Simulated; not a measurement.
# AsH₃+ (doublet): correlated methods under varied settings at scale of all distances = 0.895

Aim: run AsH₃+ (doublet) at one geometry under a spread of methods and options, and see what each costs and gives.

Program: an electronic-structure code, Gaussian basis. Level of theory: the settings change from run to run. These are calculated values, not measurements.

30 further runs of the same task are left out: 1 for a known fault of the program, 28 that didn't finish, 1 set aside as unsound or not needed.

## Step 1: What is computed

The geometry derives from a PBE0/def2-TZVP stationary point (not a proven minimum). All distances are scaled together. No spin-orbit coupling is included. The filled d shell of As may be among the frozen orbitals whatever the setting's name suggests; the logs give the count.

4 atoms, charge 1, spin multiplicity 2.

Atoms are counted from 1 here; the program's logs count them from 0.

Bond lengths: As1–H2 1.340 Å, As1–H3 1.340 Å, As1–H4 1.340 Å. Angles: H2–As1–H3 112.5°, H2–As1–H4 112.5°, H3–As1–H4 112.5°.

Geometry (Å):

```xyz
4
charge 1, multiplicity 2
As    0.0000    0.0000   -0.0145
H     1.2854    0.0123    0.3633
H    -0.6549    1.1085    0.3559
H    -0.6341   -1.1199    0.3578
```

## Step 2: MRCISD+Q(relaxed)(1,2)/6-31G*

The input, in.yaml:

```yaml
crystal:
  periodic: [false, false, false]
  atoms:
    - {symbol: As, position_ang: [0.000048, -0.000012, -0.014490]}
    - {symbol: H, position_ang: [1.285369, 0.012306, 0.363309]}
    - {symbol: H, position_ang: [-0.654884, 1.108492, 0.355936]}
    - {symbol: H, position_ang: [-0.634082, -1.119920, 0.357823]}
basis:
  gaussian: {orbitals: "6-31G*", point_charges: [{charge: 0.50, position_ang: [6.065, -0.966, -0.924]}]}
total_charge: 1
magnetization: {spin_polarized: false, initial_magnetization: 1}
correlation: {method: fic_mrcisd_q_relaxed, electrons: outside_noble_gas, active_space: {window: {electrons: 1, orbitals: 2}}}
scf: {lower_state_search: light}
```

Launch:

```
> dft run in.yaml --threads 1 --pin off --events-out ev --progress --plain --max-ram 2393MiB
```

Standard output:

```text
Functional definition: HF
  name "HF"
  cite "Fock, Z. Phys. 61, 126 (1930) doi:10.1007/BF01340294"
  parent pbe
  exchange = exact_x
  correlation = 0
427 factors; integrals over basis functions are off by at most 3.8e-4 eV
mean field evaluation 1: about -60823.4452 eV, gradient 1.0e1 eV
mean field evaluation 2: about -60823.4454 eV, gradient 1.0e1 eV
mean field evaluation 4: about -60823.9185 eV, gradient 1.5e0 eV
mean field evaluation 8: about -60823.9271 eV, gradient 4.4e-4 eV
mean field -60823.92707677 eV, -2235.2380921328 hartree, gradient 8.7e-7 eV, S^2 0.750000; 0 other end points of the search recorded, 0 dependent functions left out
reference -60823.92707677 eV, -2235.2380921328 hartree; 18, 17 occupied and 23, 24 virtual orbitals, 427 factors
state -60823.92707677 eV, -2235.2380921328 hartree
contracted CI cycle   1: correlation 0.00000000 eV, 0.0000000000 hartree, residual 1.21e1 eV
contracted CI cycle   2: correlation -2.46615588 eV, -0.0906295570 hartree, residual 1.73e0 eV
contracted CI cycle   3: correlation -2.53316178 eV, -0.0930919783 hartree, residual 4.52e-1 eV
contracted CI cycle   4: correlation -2.53692415 eV, -0.0932302429 hartree, residual 8.74e-2 eV
contracted CI cycle   5: correlation -2.53708716 eV, -0.0932362335 hartree, residual 2.68e-2 eV
contracted CI cycle   6: correlation -2.53710231 eV, -0.0932367901 hartree, residual 7.68e-3 eV
contracted CI cycle   7: correlation -2.53710354 eV, -0.0932368355 hartree, residual 1.94e-3 eV
contracted CI cycle   8: correlation -2.53710361 eV, -0.0932368380 hartree, residual 4.41e-4 eV
state -60823.92707677 eV, -2235.2380921328 hartree; corrected -60826.59839832 eV, -2235.3362613892 hartree
WARN: 1 active orbitals are nearly empty or full. The corrections depend on them more than the energy does, and are more stable in an active space without them
Total energy: -60826.59839832 eV, -2235.3362613892 hartree
```

Wall time 4.2 s (1 thread of Intel Xeon at 2.50GHz, shared host).

From the report: 2 determinants; active occupations 1.00, 0.00. The report marks this result as in doubt.

## Step 3: MP2 on ROHF/6-31G

The input, in.yaml:

```yaml
crystal:
  periodic: [false, false, false]
  atoms:
    - {symbol: As, position_ang: [0.000048, -0.000012, -0.014490]}
    - {symbol: H, position_ang: [1.285369, 0.012306, 0.363309]}
    - {symbol: H, position_ang: [-0.654884, 1.108492, 0.355936]}
    - {symbol: H, position_ang: [-0.634082, -1.119920, 0.357823]}
basis:
  gaussian: {orbitals: 6-31G}
total_charge: 1
magnetization: {spin_polarized: false, initial_magnetization: 1}
correlation: {method: mp2, electrons: outside_noble_gas}
```

The command is unchanged.

Standard output:

```text
Functional definition: HF
  name "HF"
  cite "Fock, Z. Phys. 61, 126 (1930) doi:10.1007/BF01340294"
  parent pbe
  exchange = exact_x
  correlation = 0
346 factors; integrals over basis functions are off by at most 5.0e-4 eV
mean field evaluation 1: about -60822.8655 eV, gradient 8.9e0 eV
mean field evaluation 2: about -60822.9124 eV, gradient 9.0e0 eV
mean field evaluation 4: about -60823.2452 eV, gradient 1.0e0 eV
mean field evaluation 8: about -60823.2458 eV, gradient 1.9e-4 eV
mean field -60823.24582134 eV, -2235.2130564576 hartree, gradient 1.3e-6 eV, S^2 0.750000; 0 other end points of the search recorded, 0 dependent functions left out
mean field evaluation 16: about -60823.2797 eV, gradient 2.9e-1 eV
14 core orbitals not correlated: weight in the atoms' cores, before any rotation towards them, 0.998 or more for the frozen orbitals, at most 0.001 for the correlated occupied ones
reference -60823.24582134 eV, -2235.2130564576 hartree; 4, 3 occupied and 17, 18 virtual orbitals, 346 factors
second order -1.31092686 eV of doubles, -0.01862275 eV of singles
Total energy: -60824.57537095 eV, -2235.2619165046 hartree
```

It took 2.5 s on 1 thread of Intel Xeon at 2.50GHz, shared host.

## Step 4: BCCD(T) on UHF/6-31G

Edit in.yaml of step 3 so:

```diff
@@ -10,3 +10,4 @@
 total_charge: 1
-magnetization: {spin_polarized: false, initial_magnetization: 1}
-correlation: {method: mp2, electrons: outside_noble_gas}
+magnetization: {spin_polarized: true, initial_magnetization: 1}
+correlation: {method: bccd_t, electrons: outside_noble_gas, diis_vectors: 4}
+scf: {omitted_lower_state_checks: [cluster_reference]}
```

Launched as before.

Standard output, cut to the lines that bear on the results:

```text
Functional definition: HF
  name "HF"
  cite "Fock, Z. Phys. 61, 126 (1930) doi:10.1007/BF01340294"
  parent pbe
[...]
346 factors; integrals over basis functions are off by at most 5.0e-4 eV
[...]
mean field -60823.28126298 eV, -2235.2143589136 hartree, gradient 6.1e-6 eV, S^2 0.754797; 0 other end points of the search recorded, 0 dependent functions left out
14 core orbitals not correlated: weight in the atoms' cores, before any rotation towards them, 0.998 or more for the frozen orbitals, at most 0.001 for the correlated occupied ones
reference -60823.28126298 eV, -2235.2143589136 hartree; 4, 3 occupied and 17, 18 virtual orbitals, 346 factors
second order -1.30434719 eV of doubles, -0.00000000 eV of singles
cycle   1  -1.61802587 eV  change   -3.1e-1 eV  update   4.1e-2
[...]
cycle   8  -1.76359846 eV  change   -7.9e-7 eV  update   5.8e-6
perturbative correction -0.01769043 eV, -0.0006501114 hartree
Total energy: -60825.06255187 eV, -2235.2798200729 hartree
Checks for a lower state left out: cluster_reference
```

Run time: 3.2 s. Hardware: 1 thread of Intel Xeon at 2.50GHz, shared host.

From the report: ⟨S²⟩ of the determinant 0.755 (pure doublet: 0.75); correlation -1.7813 eV; largest double amplitude 0.03.

## Step 5: BCCD on ROHF/STO-3G

The input, in.yaml:

```yaml
crystal:
  periodic: [false, false, false]
  atoms:
    - {symbol: As, position_ang: [0.000048, -0.000012, -0.014490]}
    - {symbol: H, position_ang: [1.285369, 0.012306, 0.363309]}
    - {symbol: H, position_ang: [-0.654884, 1.108492, 0.355936]}
    - {symbol: H, position_ang: [-0.634082, -1.119920, 0.357823]}
basis:
  gaussian: {orbitals: STO-3G}
total_charge: 1
magnetization: {spin_polarized: false, initial_magnetization: 1}
correlation: {method: bccd, electrons: outside_noble_gas}
```

The command is unchanged.

Standard output, cut to the lines that bear on the results:

```text
Functional definition: HF
  name "HF"
  cite "Fock, Z. Phys. 61, 126 (1930) doi:10.1007/BF01340294"
  parent pbe
[...]
221 factors; integrals over basis functions are off by at most 3.1e-5 eV
[...]
mean field -60157.43045506 eV, -2210.7447930524 hartree, gradient 2.4e-6 eV, S^2 0.750000; 0 other end points of the search recorded, 0 dependent functions left out
[...]
14 core orbitals not correlated: weight in the atoms' cores, before any rotation towards them, 0.989 or more for the frozen orbitals, at most 0.004 for the correlated occupied ones
reference -60157.43045506 eV, -2210.7447930524 hartree; 4, 3 occupied and 3, 4 virtual orbitals, 221 factors
second order -0.74539117 eV of doubles, -0.01344911 eV of singles
cycle   1  -1.01438085 eV  change   -2.5e-1 eV  update   4.0e-2
[...]
cycle   8  -1.15469378 eV  change   -3.9e-6 eV  update   2.4e-6
Total energy: -60158.58514884 eV, -2210.7872272662 hartree
```

Run time: 2 s. Hardware: 1 thread of Intel Xeon at 2.50GHz, shared host.

From the report: correlation -1.1547 eV; largest double amplitude 0.06.

## Step 6: HF/6-31G*

Edit in.yaml of step 5 so:

```diff
@@ -8,5 +8,7 @@
 basis:
-  gaussian: {orbitals: STO-3G}
+  gaussian: {orbitals: "6-31G*"}
 total_charge: 1
-magnetization: {spin_polarized: false, initial_magnetization: 1}
-correlation: {method: bccd, electrons: outside_noble_gas}
+magnetization: {spin_polarized: true, initial_magnetization: 1}
+hamiltonian: {xc: hf, pseudopotentials: {relativity: scalar}}
+scf: {lower_state_search: full}
+output: {orbitals: {seedname: orbitals}}
```

Launched as before.

Standard output:

```text
Functional definition: HF
  name "HF"
  cite "Fock, Z. Phys. 61, 126 (1930) doi:10.1007/BF01340294"
  parent pbe
  exchange = exact_x
  correlation = 0
427 factors; integrals over basis functions are off by at most 3.7e-4 eV
mean field evaluation 1: about -61362.2394 eV, gradient 9.6e0 eV
mean field evaluation 2: about -61362.2579 eV, gradient 9.6e0 eV
mean field evaluation 4: about -61362.7866 eV, gradient 1.4e0 eV
mean field evaluation 8: about -61362.8030 eV, gradient 1.7e-4 eV
mean field evaluation 16: about -61360.0471 eV, gradient 1.5e1 eV
mean field evaluation 32: about -61362.6463 eV, gradient 2.5e0 eV
mean field -61362.80300492 eV, -2255.0414172290 hartree, gradient 1.0e-5 eV, S^2 0.755272; 3 other end points of the search recorded, 0 dependent functions left out
reference -61362.80300492 eV, -2255.0414172290 hartree; 18, 17 occupied and 23, 24 virtual orbitals, 427 factors
Total energy: -61362.80300492 eV, -2255.0414172290 hartree
Relativity: scalar
```

Run time: 4.7 s. Hardware: 1 thread of Intel Xeon at 2.50GHz, shared host.

From the report: ⟨S²⟩ of the determinant 0.755 (pure doublet: 0.75).

## Step 7: CCSDT(Q)/B on ROHF/6-31G

The input, in.yaml:

```yaml
crystal:
  periodic: [false, false, false]
  atoms:
    - {symbol: As, position_ang: [0.000048, -0.000012, -0.014490]}
    - {symbol: H, position_ang: [1.285369, 0.012306, 0.363309]}
    - {symbol: H, position_ang: [-0.654884, 1.108492, 0.355936]}
    - {symbol: H, position_ang: [-0.634082, -1.119920, 0.357823]}
basis:
  gaussian: {orbitals: 6-31G}
total_charge: 1
magnetization: {spin_polarized: false, initial_magnetization: 1}
correlation: {method: ccsdt_q_b, electrons: outside_noble_gas}
accuracy: high
scf: {lower_state_search: full}
```

Same command.

Standard output, cut to the lines that bear on the results:

```text
Functional definition: HF
  name "HF"
  cite "Fock, Z. Phys. 61, 126 (1930) doi:10.1007/BF01340294"
  parent pbe
[...]
599 factors; integrals over basis functions are off by at most 3.9e-9 eV
[...]
mean field -60823.24617063 eV, -2235.2130692935 hartree, gradient 1.7e-8 eV, S^2 0.750000; 3 other end points of the search recorded, 0 dependent functions left out
[...]
14 core orbitals not correlated: weight in the atoms' cores, before any rotation towards them, 0.998 or more for the frozen orbitals, at most 0.001 for the correlated occupied ones
reference -60823.24617063 eV, -2235.2130692935 hartree; 4, 3 occupied and 17, 18 virtual orbitals, 599 factors
second order -1.31096585 eV of doubles, -0.01862126 eV of singles
cycle   1  -1.64762010 eV  change   -3.2e-1 eV  update   4.3e-2
[...]
cycle  18  -1.82064895 eV  change  -9.0e-11 eV  update  2.7e-10
perturbative correction -0.00016729 eV, -0.0000061479 hartree
Total energy: -60825.06698687 eV, -2235.2799830562 hartree
```

Wall time 18 s (1 thread of Intel Xeon at 2.50GHz, shared host).

From the report: correlation -1.8208 eV; T1 0.011; largest double amplitude 0.03.

## Step 8: NEVPT2(13,8)/6-31G

Edit in.yaml of step 7 so:

```diff
@@ -11,4 +11,4 @@
 magnetization: {spin_polarized: false, initial_magnetization: 1}
-correlation: {method: ccsdt_q_b, electrons: outside_noble_gas}
-accuracy: high
-scf: {lower_state_search: full}
+hamiltonian: {pseudopotentials: {relativity: scalar}}
+correlation: {method: sc_nevpt2, electrons: valence, active_space: {window: {electrons: 13, orbitals: 8}}}
+output: {forces: true}
```

The command is unchanged.

Standard output, cut to the lines that bear on the results:

```text
Functional definition: HF
  name "HF"
  cite "Fock, Z. Phys. 61, 126 (1930) doi:10.1007/BF01340294"
  parent pbe
[...]
349 factors; integrals over basis functions are off by at most 4.9e-4 eV
[...]
mean field -61359.74914124 eV, -2254.9291898088 hartree, gradient 2.3e-6 eV, S^2 0.750000; 0 other end points of the search recorded, 0 dependent functions left out
reference -61359.74914124 eV, -2254.9291898088 hartree; 18, 17 occupied and 17, 18 virtual orbitals, 349 factors
state -61360.16666002 eV, -2254.9445333409 hartree
state -61360.16666002 eV, -2254.9445333409 hartree; corrected -61364.93919376 eV, -2255.1199207208 hartree
WARN: 4 active orbitals are nearly empty or full. The corrections depend on them more than the energy does, and are more stable in an active space without them
[...]
Total energy: -61364.93919376 eV, -2255.1199207208 hartree
Relativity: scalar
Atom 0 at     0.000048    -0.000012    -0.014490 Å, force    -0.288096    -0.005216    -2.984035 eV/Å
Atom 1 at     1.285369     0.012306     0.363309 Å, force     4.360660     0.041609     1.066574 eV/Å
Atom 2 at    -0.654884     1.108492     0.355936 Å, force    -2.069071     3.494402     0.955756 eV/Å
Atom 3 at    -0.634082    -1.119920     0.357823 Å, force    -2.003493    -3.530795     0.961705 eV/Å
Dipole moment:    -0.000964     0.000072     0.095311 e Å
```

It took 9 s on 1 thread of Intel Xeon at 2.50GHz, shared host.

From the report: 120 determinants; active occupations 2.00, 2.00, 2.00, 2.00, 2.00, 1.98, 1.00, 0.02. The report marks this result as in doubt.

## Step 9: All runs side by side

Where basis and cores are those of an earlier FCI/6-31G run (-60825.0669 eV), and the state is the same kind, the miss against it is given. † marks a result that the program doubts.

| level | correlated | functions | energy (eV) | from FCI (meV) | time |
| --- | --- | --- | --- | --- | --- |
| MRCISD+Q(relaxed)(1,2)/6-31G* (beside a point charge) † | outside noble gas | 41 | -60826.5984 |  | 4.2 s |
| MP2 on ROHF/6-31G | outside noble gas | 35 | -60824.5754 | 491.5 | 2.5 s |
| BCCD(T) on UHF/6-31G | outside noble gas | 35 | -60825.0626 | 4.4 | 3.2 s |
| BCCD on ROHF/STO-3G | outside noble gas | 21 | -60158.5851 |  | 2 s |
| HF/6-31G* (relativity set) |  | 41 | -61362.8030 |  | 4.7 s |
| CCSDT(Q)/B on ROHF/6-31G | outside noble gas | 35 | -60825.0670 | -0.1 | 18 s |
| NEVPT2(13,8)/6-31G (relativity set) † | valence | 35 | -61364.9392 |  | 9 s |

## Step 10: Results

```
quantity                           value
    runs                               7
quickest        BCCD on ROHF/STO-3G, 2 s
 slowest  CCSDT(Q)/B on ROHF/6-31G, 18 s
```

What this shows: Total energies in different bases, with other cores or another treatment of relativity can't be set against each other. CCSDT(Q)/B on ROHF/6-31G took 9 times as long as BCCD on ROHF/STO-3G; the jobs differ in more than the method. Among the correlated runs with a miss given, it spans -0 to +492 meV.
